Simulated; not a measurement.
# InH2+ (singlet): correlated methods under varied settings at angle H2–In1–H3 = 71.0°, part 2 of 2

Gaussian basis; the settings change from run to run. Earlier steps stand in the parts before.

**7. MP2 on RHF/def2-TZVPP**

in.yaml

```yaml
crystal:
  periodic: [false, false, false]
  atoms:
    - {symbol: In, position_ang: [-0.023394, 0.000000, 0.000000]}
    - {symbol: H, position_ang: [1.332434, 0.000000, -0.967103]}
    - {symbol: H, position_ang: [1.332434, 0.000000, 0.967103]}
basis:
  gaussian: {orbitals: def2-TZVPP}
total_charge: 1
magnetization: {spin_polarized: false}
correlation: {method: mp2, electrons: outside_noble_gas}
```

Started as:

```sh
$ dft run in.yaml --threads 1 --pin off --events-out ev --progress --plain --max-ram 2393MiB
```

The log of the run:

```text
Functional definition: HF
  name "HF"
  cite "Fock, Z. Phys. 61, 126 (1930) doi:10.1007/BF01340294"
  parent pbe
  exchange = exact_x
  correlation = 0
639 factors; integrals over basis functions are off by at most 3.4e-4 eV
mean field evaluation 1: about -5167.6909 eV, gradient 2.6e1 eV
mean field evaluation 2: about -5167.6920 eV, gradient 2.6e1 eV
mean field evaluation 4: about -5169.0888 eV, gradient 1.4e0 eV
mean field evaluation 8: about -5169.1049 eV, gradient 1.7e-4 eV
mean field -5169.10490624 eV, -189.9611015592 hartree, gradient 7.3e-6 eV, S^2 0.000000; 0 other end points of the search recorded, 0 dependent functions left out; unrestricted orbitals would lower it
mean field evaluation 16: about -5169.6797 eV, gradient 1.1e-1 eV
9 core orbitals not correlated: weight in the atoms' cores, before any rotation towards them, 0.997 or more for the frozen orbitals, at most 0.002 for the correlated occupied ones
reference -5169.10490624 eV, -189.9611015592 hartree; 2, 2 occupied and 67, 67 virtual orbitals, 639 factors
second order -1.73792256 eV of doubles, -0.00000000 eV of singles
Total energy: -5170.84282880 eV, -190.0249690352 hartree
```

Run time: 0.39 s. Hardware: 1 thread of AMD EPYC 9R45, shared host.

**8. BCCD on RHF/def2-TZVP**

in.yaml, as its differences from that of step 7:

```diff
@@ -7,5 +7,7 @@
 basis:
-  gaussian: {orbitals: def2-TZVPP}
+  gaussian: {orbitals: def2-TZVP, point_charges: [{charge: 1.00, position_ang: [6.180, 0.392, -0.068]}]}
 total_charge: 1
 magnetization: {spin_polarized: false}
-correlation: {method: mp2, electrons: outside_noble_gas}
+correlation: {method: bccd, electrons: outside_noble_gas}
+accuracy: high
+output: {forces: true}
```

The command is unchanged.

The log of the run:

```text
Functional definition: HF
  name "HF"
  cite "Fock, Z. Phys. 61, 126 (1930) doi:10.1007/BF01340294"
  parent pbe
  exchange = exact_x
  correlation = 0
1188 factors; integrals over basis functions are off by at most 2.7e-9 eV
mean field evaluation 1: about -5165.5208 eV, gradient 2.7e1 eV
mean field evaluation 2: about -5165.5220 eV, gradient 2.7e1 eV
mean field evaluation 4: about -5166.9981 eV, gradient 1.4e0 eV
mean field evaluation 8: about -5167.0141 eV, gradient 1.6e-4 eV
mean field evaluation 16: about -5166.9978 eV, gradient 1.4e0 eV
mean field -5167.01409270 eV, -189.8842655787 hartree, gradient 1.7e-8 eV, S^2 0.000000; 0 other end points of the search recorded, 0 dependent functions left out; unrestricted orbitals would lower it
mean field evaluation 32: about -5167.1436 eV, gradient 5.8e0 eV
9 core orbitals not correlated: weight in the atoms' cores, before any rotation towards them, 0.997 or more for the frozen orbitals, at most 0.002 for the correlated occupied ones
reference -5167.01409270 eV, -189.8842655787 hartree; 2, 2 occupied and 51, 51 virtual orbitals, 1188 factors
second order -1.59071182 eV of doubles, -0.00000000 eV of singles
cycle   1  -1.93325204 eV  change   -3.4e-1 eV  update   6.1e-2
cycle   2  -2.14121760 eV  change   -2.1e-1 eV  update   3.3e-2
cycle   3  -2.15767301 eV  change   -1.6e-2 eV  update   1.3e-2
cycle   4  -2.15969397 eV  change   -2.0e-3 eV  update   6.2e-3
cycle   5  -2.16181137 eV  change   -2.1e-3 eV  update   2.5e-3
cycle   6  -2.16186749 eV  change   -5.6e-5 eV  update   6.9e-4
cycle   7  -2.16239784 eV  change   -5.3e-4 eV  update   1.8e-4
cycle   8  -2.16246374 eV  change   -6.6e-5 eV  update   4.3e-5
cycle   9  -2.16244054 eV  change    2.3e-5 eV  update   1.4e-5
cycle  10  -2.16244997 eV  change   -9.4e-6 eV  update   5.2e-6
cycle  11  -2.16244984 eV  change    1.3e-7 eV  update   2.7e-6
cycle  12  -2.16245041 eV  change   -5.7e-7 eV  update   1.8e-6
cycle  13  -2.16244855 eV  change    1.9e-6 eV  update   1.0e-6
cycle  14  -2.16244914 eV  change   -5.9e-7 eV  update   4.3e-7
cycle  15  -2.16244950 eV  change   -3.6e-7 eV  update   1.1e-7
cycle  16  -2.16244940 eV  change    1.0e-7 eV  update   6.0e-8
cycle  17  -2.16244941 eV  change   -1.0e-8 eV  update   1.7e-8
cycle  18  -2.16244945 eV  change   -4.2e-8 eV  update   1.2e-7
cycle  19  -2.16244948 eV  change   -3.3e-8 eV  update   4.6e-8
cycle  20  -2.16244952 eV  change   -3.5e-8 eV  update   2.5e-8
cycle  21  -2.16244953 eV  change   -1.1e-8 eV  update   9.8e-9
cycle  22  -2.16244953 eV  change   -3.5e-9 eV  update   3.8e-9
cycle  23  -2.16244953 eV  change  -9.6e-10 eV  update  9.5e-10
cycle  24  -2.16244953 eV  change  -2.2e-10 eV  update  2.1e-10
the calculation of the forces begins
Total energy: -5169.17654223 eV, -189.9637341334 hartree
Atom 0 at    -0.023394     0.000000     0.000000 Å, force    -0.354747    -0.026305     0.003503 eV/Å
Atom 1 at     1.332434     0.000000    -0.967103 Å, force     0.022152     0.004339    -3.175897 eV/Å
Atom 2 at     1.332434     0.000000     0.967103 Å, force     0.020705     0.004102     3.176078 eV/Å
Dipole moment:    -0.702721    -0.006091     0.001444 e Å
```

Wall time 2.7 s (1 thread of AMD EPYC 9R45, shared host); peak memory 0.31 GiB.

From the report: correlation -2.1624 eV; largest double amplitude 0.13.

**9. MP2 on UHF/def2-SVP**

in.yaml

```yaml
crystal:
  periodic: [false, false, false]
  atoms:
    - {symbol: In, position_ang: [-0.023394, 0.000000, 0.000000]}
    - {symbol: H, position_ang: [1.332434, 0.000000, -0.967103]}
    - {symbol: H, position_ang: [1.332434, 0.000000, 0.967103]}
basis:
  gaussian: {orbitals: def2-SVP}
total_charge: 1
magnetization: {spin_polarized: true, initial_magnetization: 0}
correlation: {method: mp2, electrons: valence}
output: {forces: true}
```

The command is unchanged.

The log of the run:

```text
Functional definition: HF
  name "HF"
  cite "Fock, Z. Phys. 61, 126 (1930) doi:10.1007/BF01340294"
  parent pbe
  exchange = exact_x
  correlation = 0
441 factors; integrals over basis functions are off by at most 7.2e-4 eV
mean field evaluation 1: about -5167.9035 eV, gradient 9.4e0 eV
mean field evaluation 2: about -5167.9109 eV, gradient 9.4e0 eV
mean field evaluation 4: about -5168.7666 eV, gradient 6.3e-1 eV
mean field evaluation 8: about -5168.7726 eV, gradient 1.1e-3 eV
mean field evaluation 16: about -5169.4483 eV, gradient 9.3e-5 eV
mean field evaluation 32: about -5169.4483 eV, gradient 1.6e-4 eV
mean field evaluation 64: about -5169.0773 eV, gradient 2.9e-5 eV
mean field evaluation 96: about -5169.0772 eV, gradient 6.1e-2 eV
mean field -5169.44833198 eV, -189.9737222223 hartree, gradient 2.0e-6 eV, S^2 0.873488; 10 other end points of the search recorded, 0 dependent functions left out
4 core orbitals not correlated: weight in the atoms' cores, before any rotation towards them, 1.000 or more for the frozen orbitals, at most 0.000 for the correlated occupied ones
reference -5169.44833198 eV, -189.9737222223 hartree; 7, 7 occupied and 25, 25 virtual orbitals, 441 factors
second order -1.70944882 eV of doubles, -0.00000000 eV of singles
the calculation of the forces begins
Total energy: -5171.15778080 eV, -190.0365433079 hartree
Atom 0 at    -0.023394     0.000000     0.000000 Å, force    -1.334334     0.000000     0.000000 eV/Å
Atom 1 at     1.332434     0.000000    -0.967103 Å, force     0.667167    -0.000000    -2.387263 eV/Å
Atom 2 at     1.332434     0.000000     0.967103 Å, force     0.667167    -0.000000     2.387263 eV/Å
Dipole moment:    -0.260347     0.000000    -0.000000 e Å
```

Run time: 0.45 s. Hardware: 1 thread of AMD EPYC 9R45, shared host.

From the report: ⟨S²⟩ of the determinant 0.873 (pure singlet: 0.00). The determinant is far from a pure spin state, so its energy mixes those of several spin states (harmless only where they are near-degenerate, as at dissociation).

**10. HF/def2-SVPD**

in.yaml, as its differences from that of step 9:

```diff
@@ -7,6 +7,6 @@
 basis:
-  gaussian: {orbitals: def2-SVP}
+  gaussian: {orbitals: def2-SVPD}
 total_charge: 1
 magnetization: {spin_polarized: true, initial_magnetization: 0}
-correlation: {method: mp2, electrons: valence}
-output: {forces: true}
+hamiltonian: {xc: hf}
+output: {orbitals: {seedname: orbitals}}
```

Same command.

The log of the run:

```text
Functional definition: HF
  name "HF"
  cite "Fock, Z. Phys. 61, 126 (1930) doi:10.1007/BF01340294"
  parent pbe
  exchange = exact_x
  correlation = 0
584 factors; integrals over basis functions are off by at most 4.6e-4 eV
mean field evaluation 1: about -5167.8892 eV, gradient 9.5e0 eV
mean field evaluation 2: about -5167.9001 eV, gradient 9.5e0 eV
mean field evaluation 4: about -5168.7733 eV, gradient 6.4e-1 eV
mean field evaluation 8: about -5168.7801 eV, gradient 9.3e-4 eV
mean field evaluation 16: about -5169.4601 eV, gradient 1.3e-4 eV
mean field evaluation 32: about -5169.4599 eV, gradient 5.3e-2 eV
mean field evaluation 64: about -5168.8285 eV, gradient 4.8e0 eV
mean field evaluation 96: about -5164.4198 eV, gradient 1.5e1 eV
mean field -5169.46013838 eV, -189.9741560994 hartree, gradient 5.0e-6 eV, S^2 0.876528; 5 other end points of the search recorded, 0 dependent functions left out
reference -5169.46013838 eV, -189.9741560994 hartree; 11, 11 occupied and 37, 37 virtual orbitals, 584 factors
Total energy: -5169.46013838 eV, -189.9741560994 hartree
```

It took 0.48 s on 1 thread of AMD EPYC 9R45, shared host.

From the report: ⟨S²⟩ of the determinant 0.877 (pure singlet: 0.00). The determinant is far from a pure spin state, so its energy mixes those of several spin states (harmless only where they are near-degenerate, as at dissociation).

**11. All runs side by side**

Where basis and cores are those of an earlier FCI/def2-TZVPP run (-5171.4749 eV), and the state is the same kind, the miss against it is given.

```tsv
level	correlated	functions	energy (eV)	from FCI (meV)	time
CISD/def2-mTZVP	valence	42	-5172.1139		0.57 s
BCCD(T)/def2-SVP (on PBE orbitals)	outside noble gas	36	-5170.7593		0.75 s
CCSD(T) on RHF/def2-SVPD	outside noble gas	48	-5171.0193		0.3 s
CCSD on RHF/def2-TZVPP	outside noble gas	78	-5171.4270	47.9	1.3 s
CCSDT(Q)/B on RHF/def2-SVP	outside noble gas	36	-5170.9588		0.3 s
MP2 on RHF/def2-TZVPP	outside noble gas	78	-5170.8428	632.1	0.39 s
BCCD on RHF/def2-TZVP (beside a point charge)	outside noble gas	62	-5169.1765		2.7 s
MP2 on UHF/def2-SVP	valence	36	-5171.1578		0.45 s
HF/def2-SVPD		48	-5169.4601		0.48 s
```

**12. Summary of results**

What follows sums up all 2 parts.

| quantity | value |
| --- | --- |
| runs | 9 |
| quickest | CCSD(T) on RHF/def2-SVPD, 0.3 s |
| slowest | BCCD on RHF/def2-TZVP (beside a point charge), 2.7 s |

Total energies in different bases, with other cores or another treatment of relativity can't be set against each other. BCCD on RHF/def2-TZVP (beside a point charge) took 9 times as long as CCSD(T) on RHF/def2-SVPD; the jobs differ in more than the method. Among the correlated runs with a miss given, it spans +48 to +632 meV.
